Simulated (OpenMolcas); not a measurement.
# Sm²⁺ among point charges: CASSCF levels and susceptibility

Aim: the splitting of the states of Sm²⁺ in the field of 8 point charges, its lowest levels with spin-orbit coupling and its magnetic susceptibility.

The numbers are computed with OpenMolcas 26.06 (state-averaged CASSCF, spin-orbit coupling by RASSI with atomic mean-field integrals), except any that are marked as measured or tabulated.

1 further run of the same task is left out (it didn't finish).

## (1) The system

| Quantity | Value |
| --- | --- |
| Species | Sm²⁺ (samarium, Z = 62, 60 electrons) |
| Basis | ANO-RCC-VTZP [8s7p5d3f2g1h], 104 functions |
| Scalar Hamiltonian | DKH2, point nucleus |
| Inactive shells | 1s 2s 2p 3s 3p 3d 4s 4p 4d 5s 5p |
| Active space | 6 electrons in 7 orbitals (4f) |
| Some configurations of this space | 4f6 |
| Orbitals | optimised for the highest spin of each parity, averaged over all roots |

The outer shells:

4f6
```
4f [↑ ][↑ ][↑ ][↑ ][↑ ][↑ ][  ]
```

The ion sits among 8 point charges of -2 e arranged as a cube (Oh), 2.35 Å from the ion. The active orbitals were held to one l.

The work runs as a chain of OpenMolcas steps in one folder; each step below is one input file. Labels, J, g values, rates, χT and fits are worked out afterwards by a script from the matrices that RASSI stores. The input lists half of the charges; inversion (Group=XYZ) makes the rest.

## (2) Basis and integrals

Contents of a.inp:

```
&GATEWAY
Coord
1

Sm 0.0 0.0 0.0
Basis=ANO-RCC-VTZP
Group=XYZ
NoMove
AngMom=0.0 0.0 0.0
AMFI
XField
4 Angstrom 0
1.356773 1.356773 1.356773 -2.000000
1.356773 1.356773 -1.356773 -2.000000
1.356773 -1.356773 1.356773 -2.000000
1.356773 -1.356773 -1.356773 -2.000000
&SEWARD
```

Started as:

```sh
$ OMP_NUM_THREADS=1 MOLCAS_MEM=2252 MOLCAS_PROJECT=a pymolcas a.inp > a.log
```

Log:

```text
Basis set label: SM.ANO-RCC...8S7P5D3F2G1H.

      Electronic valence basis set:
      ------------------
      Associated Effective Charge  62.000000 au
      Associated Actual Charge     62.000000 au
      Nuclear Model: Point charge

      Shell  nPrim  nBasis  Cartesian Spherical Contaminant
         s      25       8        X
         p      22       7        X
         d      15       5                 X
         f      11       3                 X
         g       4       2                 X
         h       2       1                 X
                  Relativistic Douglas-Kroll-Hess integrals:
                    - DKH order of Hamiltonian: 2
                    - DKH order of Properties : 0
                  Atomic mean-field integrals
```

## (3) CASSCF: septets of even parity, 7 roots

Contents of a.inp:

```
&RASSCF
FileOrb=start.orb
Symmetry=1
Spin=7
nActEl=6 0 0
Inactive=15 12
Ras2=0 7
CIRoot=7 7 1
SDav=7
CIMx=300
Iter=120 100
PrWF=0.3
OrbListing=Nothing
MaxOrb=0
SupSym
0
1
21 13 14 15 16 17 18 19 29 30 31 32 33 34 35 36 37 38 39 40 41 42
>>> COPY $Project.JobIph JOB001
```

Started as:

```sh
$ OMP_NUM_THREADS=1 MOLCAS_MEM=2252 MOLCAS_PROJECT=a pymolcas a.inp > a.log
```

start.orb holds the contracted functions of the basis, ordered by shell, or the orbitals of the step before.

Log, cut to the lines that bear on the results:

```text
[...]
      Number of active orbitals                  7
[...]
      Spin quantum number                      3.0
[...]
      Active orbitals                            0   7
[...]
      Number of CSFs                             7
      Number of root(s) required                 7
[...]
      Convergence after 13 iterations
[...]
      Natural orbitals and occupation numbers for root  1
      sym 2:   1.000000  -0.000000   1.000000   1.000000   1.000000   1.000000   1.000000
      Natural orbitals and occupation numbers for root  2
      sym 2:   1.000000  -0.000000   1.000000   1.000000   1.000000   1.000000   1.000000
      Natural orbitals and occupation numbers for root  3
      sym 2:   0.000000   1.000000   1.000000   1.000000   1.000000   1.000000   1.000000
::    RASSCF root number  1 Total energy: -10425.09415440
::    RASSCF root number  2 Total energy: -10425.08944026
::    RASSCF root number  3 Total energy: -10425.08944026
::    RASSCF root number  4 Total energy: -10425.08944026
::    RASSCF root number  5 Total energy: -10425.08758185
::    RASSCF root number  6 Total energy: -10425.08758185
::    RASSCF root number  7 Total energy: -10425.08758185
```

## (4) CASSCF: quintets of even parity, 140 roots

Contents of a.inp:

```
&RASSCF
FileOrb=start.orb
Symmetry=1
Spin=5
nActEl=6 0 0
Inactive=15 12
Ras2=0 7
CIRoot=140 140 1
SDav=140
CIMx=300
Iter=120 100
PrWF=0.3
OrbListing=Nothing
MaxOrb=0
CIOnly
SupSym
0
1
21 13 14 15 16 17 18 19 29 30 31 32 33 34 35 36 37 38 39 40 41 42
>>> COPY $Project.JobIph JOB002
```

Log, cut to the lines that bear on the results:

```text
[...]
      Number of active orbitals                  7
[...]
      Spin quantum number                      2.0
[...]
      Active orbitals                            0   7
[...]
      Number of CSFs                           140
      Number of root(s) required               140
[...]
      Natural orbitals and occupation numbers for root  1
      sym 2:   0.798972   0.740430   0.934921   0.923673   0.916860   0.802990   0.882155
      Natural orbitals and occupation numbers for root  2
      sym 2:   0.954903   0.951602   0.740430   0.837018   0.817585   0.863534   0.834928
      Natural orbitals and occupation numbers for root  3
      sym 2:   0.913856   0.941555   0.758888   0.815613   0.795849   0.940285   0.833955
::    RASSCF root number  1 Total energy: -10424.99173709
::    RASSCF root number  2 Total energy: -10424.99173709
::    RASSCF root number  3 Total energy: -10424.99121116
[...]
::    RASSCF root number 27 Total energy: -10424.97177950
::    RASSCF root number 28 Total energy: -10424.97104817
::    RASSCF root number 29 Total energy: -10424.97104817
::    RASSCF root number 30 Total energy: -10424.97104817
```

CIOnly: the orbitals of an earlier block are kept, and only the CI is solved.

## (5) CASSCF: triplets of even parity, 162 roots

Contents of a.inp:

```
&RASSCF
FileOrb=start.orb
Symmetry=1
Spin=3
nActEl=6 0 0
Inactive=15 12
Ras2=0 7
CIRoot=162 162 1
SDav=588
CIMx=300
Iter=120 100
PrWF=0.3
OrbListing=Nothing
MaxOrb=0
CIOnly
SupSym
0
1
21 13 14 15 16 17 18 19 29 30 31 32 33 34 35 36 37 38 39 40 41 42
>>> COPY $Project.JobIph JOB003
```

Log, cut to the lines that bear on the results:

```text
[...]
      Number of active orbitals                  7
[...]
      Spin quantum number                      1.0
[...]
      Active orbitals                            0   7
[...]
      Number of CSFs                           588
      Number of root(s) required               162
[...]
      Natural orbitals and occupation numbers for root  1
      sym 2:   0.954835   0.830581   0.678676   0.822781   0.945813   0.818862   0.948452
      Natural orbitals and occupation numbers for root  2
      sym 2:   0.946950   0.821131   0.679775   0.822966   0.956058   0.826791   0.946329
      Natural orbitals and occupation numbers for root  3
      sym 2:   0.947583   0.824584   0.678866   0.828834   0.955232   0.818571   0.946330
::    RASSCF root number  1 Total energy: -10424.90853848
::    RASSCF root number  2 Total energy: -10424.90853848
::    RASSCF root number  3 Total energy: -10424.90853848
[...]
::    RASSCF root number 27 Total energy: -10424.90063223
::    RASSCF root number 28 Total energy: -10424.90063223
::    RASSCF root number 29 Total energy: -10424.90063223
::    RASSCF root number 30 Total energy: -10424.90047074
```

CIOnly: the orbitals of an earlier block are kept, and only the CI is solved.

## (6) CASSCF: singlets of even parity, 162 roots

Contents of a.inp:

```
&RASSCF
FileOrb=start.orb
Symmetry=1
Spin=1
nActEl=6 0 0
Inactive=15 12
Ras2=0 7
CIRoot=162 162 1
SDav=490
CIMx=300
Iter=120 100
PrWF=0.3
OrbListing=Nothing
MaxOrb=0
CIOnly
SupSym
0
1
21 13 14 15 16 17 18 19 29 30 31 32 33 34 35 36 37 38 39 40 41 42
>>> COPY $Project.JobIph JOB004
```

Log, cut to the lines that bear on the results:

```text
[...]
      Number of active orbitals                  7
[...]
      Spin quantum number                      0.0
[...]
      Active orbitals                            0   7
[...]
      Number of CSFs                           490
      Number of root(s) required               162
[...]
      Natural orbitals and occupation numbers for root  1
      sym 2:   0.948964   0.823824   0.681635   0.823824   0.948964   0.823824   0.948964
      Natural orbitals and occupation numbers for root  2
      sym 2:   1.000684   0.341238   0.885570   0.885570   1.000684   0.885570   1.000684
      Natural orbitals and occupation numbers for root  3
      sym 2:   1.017112   0.325812   0.923151   0.879132   0.993289   0.840928   1.020575
::    RASSCF root number  1 Total energy: -10424.87095442
::    RASSCF root number  2 Total energy: -10424.86915917
::    RASSCF root number  3 Total energy: -10424.86913549
[...]
::    RASSCF root number 27 Total energy: -10424.86328357
::    RASSCF root number 28 Total energy: -10424.86328357
::    RASSCF root number 29 Total energy: -10424.86328357
::    RASSCF root number 30 Total energy: -10424.86309904
```

CIOnly: the orbitals of an earlier block are kept, and only the CI is solved.

## (7) RASSI: spin-orbit coupling between the states

Contents of a.inp:

```
&RASSI
NrOfJobIphs=3 7 86 77
1 2 3 4 5 6 7
1 2 3 4 5 6 7 8 9 10 11 12 13 14 15 16 17 18 19 20 21 22 23 24 25 26 27
28 29 30 31 32 33 34 35 36 37 38 39 40 41 42 43 44 45 46 47 48 49 50 51
52 53 54 55 56 57 58 59 60 61 62 63 64 65 66 67 68 69 70 71 72 73 74 75
76 77 78 79 80 81 82 83 84 85 86
1 2 3 4 5 6 7 8 9 10 11 12 13 14 15 16 17 18 19 20 21 22 23 24 25 26 27
28 29 30 31 32 33 34 35 36 37 38 39 40 41 42 43 44 45 46 47 48 49 50 51
52 53 54 55 56 57 58 59 60 61 62 63 64 65 66 67 68 69 70 71 72 73 74 75
76 77
IphNames
JOB001
JOB002
JOB003
EJob
SpinOrbit
DIPRint=1.0
SOCoupling=1000.0
Subsets=2
Property=9
'ANGMOM' 1 'ANGMOM' 2 'ANGMOM' 3 'MLTPL  1' 1 'MLTPL  1' 2 'MLTPL  1' 3
'AMFI' 1 'AMFI' 2 'AMFI' 3
SOProperty=3
'ANGMOM' 1 'ANGMOM' 2 'ANGMOM' 3
```

Started as:

```sh
$ OMP_NUM_THREADS=1 MOLCAS_MEM=2252 MOLCAS_PROJECT=a pymolcas a.inp > a.log
```

Log, cut to the lines that bear on the results:

```text
SPIN-FREE ENERGIES:
  (Shifted by EMIN (a.u.) =     -10425.0941543959)
 SF State       Relative EMIN(au)   Rel lowest level(eV)    D:o, cm**(-1)      L_eff
     1             0.0000000000        0.0000000000              0.0000         3.0
     2             0.0047141325        0.1282780794           1034.6325         3.0
     3             0.0047141325        0.1282780794           1034.6325         3.0
     4             0.0047141325        0.1282780794           1034.6325         3.0
     5             0.0065725445        0.1788480471           1442.5068         3.0
     6             0.0065725445        0.1788480471           1442.5068         3.0
     7             0.0065725445        0.1788480471           1442.5068         3.0
     8             0.1024173014        2.7869167473          22477.9995         2.0
     9             0.1024173014        2.7869167473          22477.9995         2.0
    10             0.1029432389        2.8012282345          22593.4294         2.1
[...]
Eigenvalues of complex Hamiltonian:
   -----------------------------------
  (Shifted by EMIN (a.u.) =     -10425.0941543959)
 SO State       Relative EMIN(au)   Rel lowest level(eV)    D:o, cm**(-1)     J-value
     1            -0.0096886271        0.0000000000              0.0000         0.6
     2            -0.0085766552        0.0302582986            244.0496         1.1
     3            -0.0085766552        0.0302582985            244.0496         1.1
     4            -0.0085766552        0.0302582988            244.0496         1.3
     5            -0.0072430865        0.0665465496            536.7341         2.0
     6            -0.0072430865        0.0665465496            536.7341         2.0
     7            -0.0072430865        0.0665465496            536.7341         1.6
     8            -0.0044673393        0.1420784794           1145.9402         1.1
     9            -0.0044673393        0.1420784797           1145.9402         2.0
    10            -0.0027733913        0.1881731530           1517.7188         2.1
    11            -0.0027733913        0.1881731533           1517.7188         2.9
[...]
```

These steps took 2 min in all on 1 thread of Arm Neoverse V1, shared host.

States without spin-orbit coupling:

```csv
state,degeneracy,E (cm-1),free-ion L (%)
7A2,1,0,F (100)
7T2,3,1035,F (100)
7T1,3,1443,F (100)
5E,2,22478,D (99)
5T2,3,22593,D (99)
5E,2,25079,L (97)
5T1,3,25084,L (97)
5A1,1,25094,L (98)
5T2,3,25908,L (99)
5T1,3,25968,L (99)
5E,2,26214,L (97)
5T2,3,26264,L (97)
5T2,3,26647,G (95)
5E,2,26858,G (95)
5T1,3,27019,G (97)
5A1,1,27307,G (97)
5T1,3,30525,H (99)
5E,2,30610,H (99)
5T2,3,31302,H (99)
5T1,3,31351,H (100)
5A2,1,34759,I (72)
5T2,3,34979,I (82)
5T1,3,35154,I (94)
5A1,1,35178,I (99)
```

With spin-orbit coupling:

```csv
E (cm-1),Degeneracy,Label,2S+1,J,abs mJ (%)
0.0,1,A1,7,0.76,0 (97)
244.0,3,T1,7,1.50,1 (63)
536.7,3,T2,7,2.35,1 (62)
1146,2,E,7,2.03,2 (50)
1518,3,T1,7,3.02,3 (37)
1675,3,T2,7,2.96,1 (44)
1770,1,A2,7,3.03,2 (100)
1989,1,A1,7,3.99,0 (59)
2295,3,T1,7,3.97,1 (55)
2452,2,E,7,4.01,2 (50)
2692,3,T2,7,3.99,3 (57)
3098,3,T2,7,5.02,2 (33)
3160,3,T1,7,4.99,5 (33)
3497,2,E,7,5.00,2 (50)
3525,3,T1,7,4.99,3 (52)
4159,1,A1,7,5.90,4 (85)
4250,3,T1,7,5.89,4 (31)
4332,3,T2,7,5.89,5 (37)
4490,1,A2,7,5.99,2 (69)
4553,3,T2,7,5.98,1 (54)
4568,2,E,7,5.98,0 (43)
18775,1,A1,5,0.10,0 (100)
19974,3,T1,5,1.04,1 (66)
21990,2,E,5,2.03,2 (50)
```

The table of states holds 24 of 70 computed; the rest, higher up, is left out.

Powder χT (cm³ K/mol): 0.02 at 2 K, 0.05 at 5 K, 0.10 at 10 K, 0.19 at 20 K, 0.48 at 50 K, 0.93 at 100 K, 1.27 at 150 K, 1.50 at 200 K, 1.68 at 250 K, 1.81 at 300 K.

## (8) What came out

```
                                            quantity                            value
                                              method                           CASSCF
                              spin-free ground state  7A2, 1-fold in its orbital part
first state of the same spin within the active space                 7T2 at 1030 cm⁻¹
                                        lowest level                        1-fold A1
                                          next level                       244.0 cm⁻¹
                                         χT at 300 K                   1.81 cm³ K/mol
                           effective moment at 300 K                          3.81 μB
```

What this shows: The spin-free ground state (7A2) comes to 100 % from free-ion F terms and keeps the highest spin of the shell. The quintets, triplets, singlets rest on orbitals optimised for another spin in at least one step, which raises them against the optimised states. Not all states of the active space went into the spin-orbit step. High states of lower spin are left out of the spin-orbit mixing, and CASSCF puts spin-flip levels too high. This is an electrostatic model: the charges have no orbitals.
